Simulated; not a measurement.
**C2H4GeS: one molecule under many settings**

Aim: run C2H4GeS under a spread of inputs, and see what each costs and gives.

The runs use an electronic-structure code, Gaussian basis; the settings change from run to run.

**1. The molecule**

The structure was relaxed beforehand with PBE0-D4 in a triple-zeta def2 set.

SMILES `C1=[CH][GeH2][S]1`, 8 atoms, charge 0, spin multiplicity 1.

Atoms are counted from 1 here; the program's logs count them from 0.

Bond lengths: C1–C2 1.339 Å, C1–S4 1.774 Å, C1–H5 1.087 Å, C2–Ge3 1.929 Å, C2–H6 1.082 Å, Ge3–S4 2.269 Å, Ge3–H7 1.536 Å, Ge3–H8 1.536 Å. Angles: C2–C1–S4 113.3°, C2–C1–H5 127.5°, S4–C1–H5 119.2°, C1–C2–Ge3 96.3°, C1–C2–H6 126.5°, Ge3–C2–H6 137.2°, C2–Ge3–S4 76.4°, C2–Ge3–H7 119.0°, C2–Ge3–H8 119.0°, S4–Ge3–H7 113.6°, S4–Ge3–H8 113.6°, H7–Ge3–H8 110.9°, C1–S4–Ge3 74.0°.

Geometry (Å):

| atom | x (Å) | y (Å) | z (Å) |
| --- | --- | --- | --- |
| C1 | -0.6804 | 0.9348 | -0.5778 |
| C2 | 0.0362 | 0.7766 | 0.5423 |
| Ge3 | 0.5390 | -1.0565 | 0.2138 |
| S4 | -0.7239 | -0.5192 | -1.5932 |
| H5 | -1.2101 | 1.8263 | -0.9045 |
| H6 | 0.2038 | 1.5202 | 1.3095 |
| H7 | 2.0011 | -1.3762 | -0.1310 |
| H8 | -0.0735 | -2.1631 | 1.0851 |

**2. B3LYP5/def2-mTZVP**

Set apart from the defaults: unrestricted orbitals, high accuracy.

File in.yaml:

```yaml
crystal:
  periodic: [false, false, false]
  atoms:
    - {symbol: C, position_ang: [-0.680374, 0.934807, -0.577837]}
    - {symbol: C, position_ang: [0.036224, 0.776566, 0.542286]}
    - {symbol: Ge, position_ang: [0.539023, -1.056542, 0.213794]}
    - {symbol: S, position_ang: [-0.723939, -0.519215, -1.593164]}
    - {symbol: H, position_ang: [-1.210055, 1.826333, -0.904463]}
    - {symbol: H, position_ang: [0.203781, 1.520244, 1.309487]}
    - {symbol: H, position_ang: [2.001127, -1.376193, -0.130985]}
    - {symbol: H, position_ang: [-0.073486, -2.163102, 1.085081]}
basis:
  gaussian: {orbitals: def2-mTZVP}
magnetization: {spin_polarized: true, initial_magnetization: 0}
hamiltonian: {xc: {name: B3LYP5}}
accuracy: high
output: {forces: true}
```

Run with:

```
$ dft run in.yaml --threads 2 --pin off --events-out ev --progress --plain --max-ram 4352MiB
```

Output, shortened:

```text
Functional definition: B3LYP5
  name "B3LYP5"
  cite "Stephens, Devlin, Chabalowski & Frisch, J. Phys. Chem. 98, 11623 (1994) doi:10.1021/j100096a001"
  cite "Becke, Phys. Rev. A 38, 3098 (1988) doi:10.1103/PhysRevA.38.3098"
  cite "Lee, Yang & Parr, Phys. Rev. B 37, 785 (1988) doi:10.1103/PhysRevB.37.785"
  cite "Vosko, Wilk & Nusair, Can. J. Phys. 58, 1200 (1980) doi:10.1139/p80-159"
[...]
2172 factors; integrals over basis functions are off by at most 4.5e-9 eV
[...]
mean field -69487.60094362 eV, -2553.6222342903 hartree, gradient 2.4e-8 eV, S^2 0.000000; 0 other end points of the search recorded, 0 dependent functions left out
[...]
reference -69487.60098485 eV, -2553.6222358055 hartree; 32, 32 occupied and 76, 76 virtual orbitals, 2172 factors
Total energy: -69487.60098485 eV, -2553.6222358055 hartree
Atom 0 at    -0.680374     0.934807    -0.577837 Å, force    -0.087816     0.569912     0.219154 eV/Å
Atom 1 at     0.036224     0.776566     0.542286 Å, force    -0.031998     0.281744     0.127786 eV/Å
Atom 2 at     0.539023    -1.056542     0.213794 Å, force     0.296113    -0.352811     0.276678 eV/Å
Atom 3 at    -0.723939    -0.519215    -1.593164 Å, force    -0.250746    -0.385026    -0.676935 eV/Å
Atom 4 at    -1.210055     1.826333    -0.904463 Å, force     0.017451    -0.019044     0.017351 eV/Å
Atom 5 at     0.203781     1.520244     1.309487 Å, force     0.003114    -0.011674    -0.002310 eV/Å
Atom 6 at     2.001127    -1.376193    -0.130985 Å, force     0.067307    -0.026207    -0.004508 eV/Å
Atom 7 at    -0.073486    -2.163102     1.085081 Å, force    -0.013426    -0.056894     0.042785 eV/Å
Dipole moment:     0.160438     0.053248     0.308205 e Å
```

Wall time 24 s (2 threads of Intel Xeon Platinum 8259CL at 2.50GHz, shared host); peak memory 0.68 GiB.

Largest force 0.818 eV/Å, dipole 1.69 D, ⟨S²⟩ 0.000.

**3. r2SCAN0/cc-pVDZ**

Options: density fitting with cc-pVTZ-jkfit, finite nuclei.

in.yaml, as its differences from that of step 2:

```diff
@@ -12,6 +12,3 @@
 basis:
-  gaussian: {orbitals: def2-mTZVP}
-magnetization: {spin_polarized: true, initial_magnetization: 0}
-hamiltonian: {xc: {name: B3LYP5}}
-accuracy: high
-output: {forces: true}
+  gaussian: {orbitals: cc-pVDZ, fitting: {mean_field: cc-pVTZ-jkfit}, nuclear_model: gaussian}
+hamiltonian: {xc: {name: r2SCAN0}}
```

The command is unchanged.

Output, shortened:

```text
Functional definition: r2SCAN0
  name "r2SCAN0"
  cite "Bursch, Neugebauer, Ehlert & Grimme, J. Chem. Phys. 156, 134105 (2022) doi:10.1063/5.0086040"
  cite "Furness, Kaplan, Ning, Perdew & Sun, J. Phys. Chem. Lett. 11, 8208 (2020) doi:10.1021/acs.jpclett.0c02405"
  cite "Furness, Kaplan, Ning, Perdew & Sun, J. Phys. Chem. Lett. 11, 9248 (2020) doi:10.1021/acs.jpclett.0c03077"
  parent r2scan
[...]
606 factors; integrals over basis functions are off by at most 4.4e-2 eV
[...]
mean field -69487.86836328 eV, -2553.6320617818 hartree, gradient 3.0e-5 eV, S^2 0.000000; 0 other end points of the search recorded, 0 dependent functions left out
reference -69487.86837077 eV, -2553.6320620569 hartree; 32, 32 occupied and 61, 61 virtual orbitals, 606 factors
Total energy: -69487.86837077 eV, -2553.6320620569 hartree
```

Run time: 3.6 s. Hardware: 2 threads of Intel Xeon Platinum 8259CL at 2.50GHz, shared host.

**4. RPBE/def2-TZVPD**

Options: multiplicity 3, restricted open-shell orbitals, atoms shaken by 0.15 Å, D3(BJ) with three-body dispersion, the search for lower states set to light.

File in.yaml:

```yaml
crystal:
  periodic: [false, false, false]
  atoms:
    - {symbol: C, position_ang: [-0.723928, 0.806331, -0.766552]}
    - {symbol: C, position_ang: [0.163028, 0.804352, 0.696628]}
    - {symbol: Ge, position_ang: [0.456121, -1.083855, 0.262138]}
    - {symbol: S, position_ang: [-0.699351, -0.546038, -1.386162]}
    - {symbol: H, position_ang: [-1.249325, 1.766223, -1.089948]}
    - {symbol: H, position_ang: [0.385281, 1.718912, 1.555981]}
    - {symbol: H, position_ang: [2.088211, -1.401314, 0.047674]}
    - {symbol: H, position_ang: [-0.229547, -2.388104, 1.101000]}
basis:
  gaussian: {orbitals: def2-TZVPD}
magnetization: {spin_polarized: false, initial_magnetization: 2}
hamiltonian: {xc: {name: RPBE}, dispersion: d3bjatm}
scf: {lower_state_search: light}
output: {forces: true}
```

Same command.

Output, shortened:

```text
Functional definition: RPBE
  name "RPBE"
  cite "Hammer, Hansen & Nørskov, Phys. Rev. B 59, 7413 (1999) doi:10.1103/PhysRevB.59.7413"
  cite "Perdew, Burke & Ernzerhof, Phys. Rev. Lett. 77, 3865 (1996) doi:10.1103/PhysRevLett.77.3865"
[...]
1218 factors; their error is unknown
[...]
mean field -69484.31991153 eV, -2553.5016585852 hartree, gradient 1.8e-5 eV, S^2 2.000000; 3 other end points of the search recorded, 0 dependent functions left out
[...]
reference -69484.31996979 eV, -2553.5016607261 hartree; 33, 31 occupied and 177, 179 virtual orbitals, 1218 factors
Total energy: -69485.77548491 eV, -2553.5551499203 hartree
Atom 0 at    -0.723928     0.806331    -0.766552 Å, force    -0.000106    12.288982     5.954819 eV/Å
Atom 1 at     0.163028     0.804352     0.696628 Å, force    -0.788970     1.628553    -0.098194 eV/Å
Atom 2 at     0.456121    -1.083855     0.262138 Å, force     3.030720    -2.381369     3.730933 eV/Å
Atom 3 at    -0.699351    -0.546038    -1.386162 Å, force    -1.515866    -8.529266    -6.643891 eV/Å
Atom 4 at    -1.249325     1.766223    -1.089948 Å, force     0.621454    -1.441927     0.179316 eV/Å
Atom 5 at     0.385281     1.718912     1.555981 Å, force    -0.771936    -2.652342    -2.591478 eV/Å
Atom 6 at     2.088211    -1.401314     0.047674 Å, force    -1.250306     0.017742     0.099424 eV/Å
Atom 7 at    -0.229547    -2.388104     1.101000 Å, force     0.675010     1.069628    -0.630928 eV/Å
Dipole moment:     0.000862     0.097523     0.090023 e Å
```

Wall time 23 s (2 threads of Intel Xeon Platinum 8259CL at 2.50GHz, shared host).

Largest force 13.656 eV/Å, dipole 0.64 D.

**5. BHLYP/def2-mTZVPP**

This run has charge -1, multiplicity 2, density fitting with def2-universal-jkfit.

File in.yaml:

```yaml
crystal:
  periodic: [false, false, false]
  atoms:
    - {symbol: C, position_ang: [-0.680374, 0.934807, -0.577837]}
    - {symbol: C, position_ang: [0.036224, 0.776566, 0.542286]}
    - {symbol: Ge, position_ang: [0.539023, -1.056542, 0.213794]}
    - {symbol: S, position_ang: [-0.723939, -0.519215, -1.593164]}
    - {symbol: H, position_ang: [-1.210055, 1.826333, -0.904463]}
    - {symbol: H, position_ang: [0.203781, 1.520244, 1.309487]}
    - {symbol: H, position_ang: [2.001127, -1.376193, -0.130985]}
    - {symbol: H, position_ang: [-0.073486, -2.163102, 1.085081]}
basis:
  gaussian: {orbitals: def2-mTZVPP, fitting: {mean_field: def2-universal-jkfit}}
total_charge: -1
magnetization: {spin_polarized: true, initial_magnetization: 1}
hamiltonian: {xc: {name: BHLYP}}
```

The command is unchanged.

Output, shortened:

```text
Functional definition: BHLYP
  name "BHLYP"
  cite "Becke, J. Chem. Phys. 98, 1372 (1993) doi:10.1063/1.464304"
  cite "Becke, Phys. Rev. A 38, 3098 (1988) doi:10.1103/PhysRevA.38.3098"
  cite "Lee, Yang & Parr, Phys. Rev. B 37, 785 (1988) doi:10.1103/PhysRevB.37.785"
[...]
616 factors; integrals over basis functions are off by at most 3.3e-1 eV
[...]
mean field -69489.19906695 eV, -2553.6809642397 hartree, gradient 2.7e-6 eV, S^2 0.755811; 8 other end points of the search recorded, 0 dependent functions left out
reference -69489.19923253 eV, -2553.6809703246 hartree; 33, 32 occupied and 88, 89 virtual orbitals, 616 factors
Total energy: -69489.19923253 eV, -2553.6809703246 hartree
```

Run time: 33 s. Hardware: 2 threads of Intel Xeon Platinum 8259CL at 2.50GHz, shared host.

⟨S²⟩ 0.756.

**6. wPBEh/def2-SVPD**

Options: coordinates scaled by 1.25.

File in.yaml:

```yaml
crystal:
  periodic: [false, false, false]
  atoms:
    - {symbol: C, position_ang: [-0.850467, 1.168508, -0.722296]}
    - {symbol: C, position_ang: [0.045280, 0.970707, 0.677858]}
    - {symbol: Ge, position_ang: [0.673779, -1.320678, 0.267242]}
    - {symbol: S, position_ang: [-0.904924, -0.649018, -1.991454]}
    - {symbol: H, position_ang: [-1.512568, 2.282916, -1.130579]}
    - {symbol: H, position_ang: [0.254727, 1.900306, 1.636858]}
    - {symbol: H, position_ang: [2.501409, -1.720241, -0.163731]}
    - {symbol: H, position_ang: [-0.091858, -2.703878, 1.356352]}
basis:
  gaussian: {orbitals: def2-SVPD}
hamiltonian: {xc: {name: wPBEh}}
output: {forces: true}
```

The command is unchanged.

Output, shortened:

```text
Functional definition: wPBEh
  name "wPBEh"
  cite "Heyd, Scuseria & Ernzerhof, J. Chem. Phys. 118, 8207 (2003) doi:10.1063/1.1564060"
  cite "Krukau, Vydrov, Izmaylov & Scuseria, J. Chem. Phys. 125, 224106 (2006) doi:10.1063/1.2404663"
  cite "Heyd & Scuseria, J. Chem. Phys. 120, 7274 (2004) doi:10.1063/1.1668634"
  cite "Ernzerhof & Perdew, J. Chem. Phys. 109, 3313 (1998) doi:10.1063/1.476928"
  cite "Perdew, Burke & Ernzerhof, Phys. Rev. Lett. 77, 3865 (1996) doi:10.1103/PhysRevLett.77.3865"
  parent pbe
[...]
1339 factors; integrals over basis functions are off by at most 1.1e-3 eV
157 factors; integrals over basis functions are off by at most 7.9e-7 eV
[...]
mean field -69459.03345451 eV, -2552.5723984294 hartree, gradient 5.8e-5 eV, S^2 0.000000; 0 other end points of the search recorded, 0 dependent functions left out
[...]
reference -69459.03350856 eV, -2552.5724004158 hartree; 32, 32 occupied and 105, 105 virtual orbitals, 1339 factors
Total energy: -69459.03350856 eV, -2552.5724004158 hartree
Atom 0 at    -0.850467     1.168508    -0.722296 Å, force     2.228006    -0.324148     3.591545 eV/Å
Atom 1 at     0.045280     0.970707     0.677858 Å, force    -2.979766     0.969982    -4.455519 eV/Å
Atom 2 at     0.673779    -1.320678     0.267242 Å, force    -0.589469     1.003824    -0.355994 eV/Å
Atom 3 at    -0.904924    -0.649018    -1.991454 Å, force     1.392381     2.581105     4.045925 eV/Å
Atom 4 at    -1.512568     2.282916    -1.130579 Å, force     2.240266    -3.770312     1.381647 eV/Å
Atom 5 at     0.254727     1.900306     1.636858 Å, force    -0.734876    -3.092903    -3.255593 eV/Å
Atom 6 at     2.501409    -1.720241    -0.163731 Å, force    -2.684653     0.593135     0.641462 eV/Å
Atom 7 at    -0.091858    -2.703878     1.356352 Å, force     1.128111     2.039317    -1.593472 eV/Å
Dipole moment:     0.257705     0.025536     0.456215 e Å
```

Wall time 9.5 s (2 threads of Intel Xeon Platinum 8259CL at 2.50GHz, shared host).

Largest force 5.447 eV/Å, dipole 2.52 D.

**7. wB97X-V/cc-pVDZ**

File in.yaml:

```yaml
crystal:
  periodic: [false, false, false]
  atoms:
    - {symbol: C, position_ang: [-0.680374, 0.934807, -0.577837]}
    - {symbol: C, position_ang: [0.036224, 0.776566, 0.542286]}
    - {symbol: Ge, position_ang: [0.539023, -1.056542, 0.213794]}
    - {symbol: S, position_ang: [-0.723939, -0.519215, -1.593164]}
    - {symbol: H, position_ang: [-1.210055, 1.826333, -0.904463]}
    - {symbol: H, position_ang: [0.203781, 1.520244, 1.309487]}
    - {symbol: H, position_ang: [2.001127, -1.376193, -0.130985]}
    - {symbol: H, position_ang: [-0.073486, -2.163102, 1.085081]}
basis:
  gaussian: {orbitals: cc-pVDZ}
hamiltonian: {xc: {name: wB97X-V}}
```

Same command.

Output, shortened:

```text
Functional definition: wB97X-V
  name "wB97X-V"
  cite "Mardirossian & Head-Gordon, Phys. Chem. Chem. Phys. 16, 9904 (2014) doi:10.1039/C3CP54374A"
  cite "Becke, J. Chem. Phys. 107, 8554 (1997) doi:10.1063/1.475007"
  cite "Vydrov & Van Voorhis, J. Chem. Phys. 133, 244103 (2010) doi:10.1063/1.3521275"
[...]
      + integral(e_c_pw_opposite_spin*poly(b97_u_opposite, cos0, cos1)) + vv10(b, c)
955 factors; integrals over basis functions are off by at most 1.0e-3 eV
290 factors; integrals over basis functions are off by at most 3.9e-6 eV
[...]
mean field -69483.79318536 eV, -2553.4823017555 hartree, gradient 2.1e-5 eV, S^2 0.000000; 0 other end points of the search recorded, 0 dependent functions left out
reference -69483.79318373 eV, -2553.4823016954 hartree; 32, 32 occupied and 61, 61 virtual orbitals, 955 factors
Total energy: -69483.79318373 eV, -2553.4823016954 hartree
```

It took 12 s on 2 threads of Intel Xeon Platinum 8259CL at 2.50GHz, shared host.

**8. PBE0-DH/def2-mTZVPP**

Set apart from the defaults: charge +1, multiplicity 2, atoms shaken by 0.03 Å, a grid of angular degree 23.

File in.yaml:

```yaml
crystal:
  periodic: [false, false, false]
  atoms:
    - {symbol: C, position_ang: [-0.663517, 0.949678, -0.591382]}
    - {symbol: C, position_ang: [0.008754, 0.826069, 0.574250]}
    - {symbol: Ge, position_ang: [0.535745, -1.087423, 0.173950]}
    - {symbol: S, position_ang: [-0.660100, -0.485465, -1.575337]}
    - {symbol: H, position_ang: [-1.222424, 1.838789, -0.892626]}
    - {symbol: H, position_ang: [0.192689, 1.517950, 1.297236]}
    - {symbol: H, position_ang: [1.997568, -1.401027, -0.079262]}
    - {symbol: H, position_ang: [-0.075616, -2.148172, 1.083069]}
basis:
  gaussian: {orbitals: def2-mTZVPP, final_grid: {core_spheres: 8, valence_spheres: 7, degree: 23}}
total_charge: 1
magnetization: {spin_polarized: true, initial_magnetization: 1}
hamiltonian: {xc: {name: PBE0-DH}}
output: {forces: true}
```

The command is unchanged.

Output, shortened:

```text
Functional definition: PBE0-DH
  name "PBE0-DH"
  cite "Brémond & Adamo, J. Chem. Phys. 135, 024106 (2011) doi:10.1063/1.3604569"
  cite "Perdew, Burke & Ernzerhof, Phys. Rev. Lett. 77, 3865 (1996) doi:10.1103/PhysRevLett.77.3865"
[...]
1128 factors; integrals over basis functions are off by at most 9.2e-4 eV
[...]
mean field -69464.42920636 eV, -2552.7706886526 hartree, gradient 5.4e-6 eV, S^2 0.786771; 0 other end points of the search recorded, 0 dependent functions left out
16 core orbitals not correlated: weight in the atoms' cores, before any rotation towards them, 1.000 or more for the frozen orbitals, at most 0.000 for the correlated occupied ones
reference -69464.42922275 eV, -2552.7706892549 hartree; 16, 15 occupied and 89, 90 virtual orbitals, 1128 factors
second order -20.47874553 eV of doubles, -0.00000000 eV of singles
[...]
Total energy: -69466.98906594 eV, -2552.8647617571 hartree
Atom 0 at    -0.663517     0.949678    -0.591382 Å, force    -1.235088     0.793529    -1.012596 eV/Å
Atom 1 at     0.008754     0.826069     0.574250 Å, force     0.647232    -3.938322    -2.042016 eV/Å
Atom 2 at     0.535745    -1.087423     0.173950 Å, force     1.159591    -0.097276     2.513709 eV/Å
Atom 3 at    -0.660100    -0.485465    -1.575337 Å, force    -0.724044     1.235070    -0.519309 eV/Å
Atom 4 at    -1.222424     1.838789    -0.892626 Å, force     0.121215    -0.301378    -0.273803 eV/Å
Atom 5 at     0.192689     1.517950     1.297236 Å, force     0.296996     1.995350     1.913945 eV/Å
Atom 6 at     1.997568    -1.401027    -0.079262 Å, force    -0.031009     0.179995    -0.299694 eV/Å
Atom 7 at    -0.075616    -2.148172     1.083069 Å, force    -0.234894     0.133030    -0.280236 eV/Å
Dipole moment:    -0.126979     0.363593     0.015765 e Å
```

It took 19 s on 2 threads of Intel Xeon Platinum 8259CL at 2.50GHz, shared host; peak memory 0.51 GiB.

Largest force 4.483 eV/Å, ⟨S²⟩ 0.787.

**9. SVWN5/STO-3G**

File in.yaml:

```yaml
crystal:
  periodic: [false, false, false]
  atoms:
    - {symbol: C, position_ang: [-0.680374, 0.934807, -0.577837]}
    - {symbol: C, position_ang: [0.036224, 0.776566, 0.542286]}
    - {symbol: Ge, position_ang: [0.539023, -1.056542, 0.213794]}
    - {symbol: S, position_ang: [-0.723939, -0.519215, -1.593164]}
    - {symbol: H, position_ang: [-1.210055, 1.826333, -0.904463]}
    - {symbol: H, position_ang: [0.203781, 1.520244, 1.309487]}
    - {symbol: H, position_ang: [2.001127, -1.376193, -0.130985]}
    - {symbol: H, position_ang: [-0.073486, -2.163102, 1.085081]}
basis:
  gaussian: {orbitals: STO-3G}
hamiltonian: {xc: {name: SVWN5}}
output: {forces: true}
```

The command is unchanged.

Output, shortened:

```text
Functional definition: SVWN5
  name "SVWN5"
  cite "Dirac, Proc. Camb. Phil. Soc. 26, 376 (1930) doi:10.1017/S0305004100016108"
  cite "Slater, Phys. Rev. 81, 385 (1951) doi:10.1103/PhysRev.81.385"
  cite "Vosko, Wilk & Nusair, Can. J. Phys. 58, 1200 (1980) doi:10.1139/p80-159"
[...]
471 factors; integrals over basis functions are off by at most 2.6e-5 eV
[...]
mean field -68545.65295850 eV, -2519.0062843127 hartree, gradient 2.9e-5 eV, S^2 0.000000; 0 other end points of the search recorded, 0 dependent functions left out
[...]
reference -68545.65297772 eV, -2519.0062850190 hartree; 32, 32 occupied and 9, 9 virtual orbitals, 471 factors
Total energy: -68545.65297772 eV, -2519.0062850190 hartree
Atom 0 at    -0.680374     0.934807    -0.577837 Å, force    -0.564278     0.211162    -0.825897 eV/Å
Atom 1 at     0.036224     0.776566     0.542286 Å, force     0.888442    -3.006415    -0.429830 eV/Å
Atom 2 at     0.539023    -1.056542     0.213794 Å, force     0.435738     0.119873     0.820833 eV/Å
Atom 3 at    -0.723939    -0.519215    -1.593164 Å, force     0.646601    -0.224487     0.957902 eV/Å
Atom 4 at    -1.210055     1.826333    -0.904463 Å, force    -0.275424     0.530734    -0.126506 eV/Å
Atom 5 at     0.203781     1.520244     1.309487 Å, force     0.166173     0.268619     0.457299 eV/Å
Atom 6 at     2.001127    -1.376193    -0.130985 Å, force    -2.271969     0.434533     0.524667 eV/Å
Atom 7 at    -0.073486    -2.163102     1.085081 Å, force     0.974718     1.665980    -1.378468 eV/Å
Dipole moment:     0.110691    -0.133463     0.102497 e Å
```

Wall time 1.6 s (2 threads of Intel Xeon Platinum 8259CL at 2.50GHz, shared host).

Largest force 3.164 eV/Å, dipole 0.97 D.

**10. All runs side by side**

| level | charge | multiplicity | geometry | functions | energy (eV) | time |
| --- | --- | --- | --- | --- | --- | --- |
| B3LYP5/def2-mTZVP | 0 | 1 | relaxed | 108 | -69487.601 | 24 s |
| r2SCAN0/cc-pVDZ | 0 | 1 | relaxed | 93 | -69487.868 | 3.6 s |
| RPBE/def2-TZVPD | 0 | 3 | shaken | 210 | -69485.775 | 23 s |
| BHLYP/def2-mTZVPP | -1 | 2 | relaxed | 121 | -69489.199 | 33 s |
| wPBEh/def2-SVPD | 0 | 1 | scaled | 137 | -69459.034 | 9.5 s |
| wB97X-V/cc-pVDZ | 0 | 1 | relaxed | 93 | -69483.793 | 12 s |
| PBE0-DH/def2-mTZVPP | 1 | 2 | shaken | 121 | -69466.989 | 19 s |
| SVWN5/STO-3G | 0 | 1 | relaxed | 41 | -68545.653 | 1.6 s |

**11. Outcome**

| quantity | value |
| --- | --- |
| runs | 8 |
| quickest | SVWN5/STO-3G, 1.6 s |
| slowest | BHLYP/def2-mTZVPP, 33 s |
| spread of total energies, same state and geometry | 942.2 eV |
| dipole, same state and geometry | 0.97 to 1.69 D |

Run time spans a factor of 21, from SVWN5/STO-3G to BHLYP/def2-mTZVPP. The jobs differ in tasks and options as well as level. Total energies at one charge and spin differ by 942 eV between levels, so only differences within one level mean anything. 
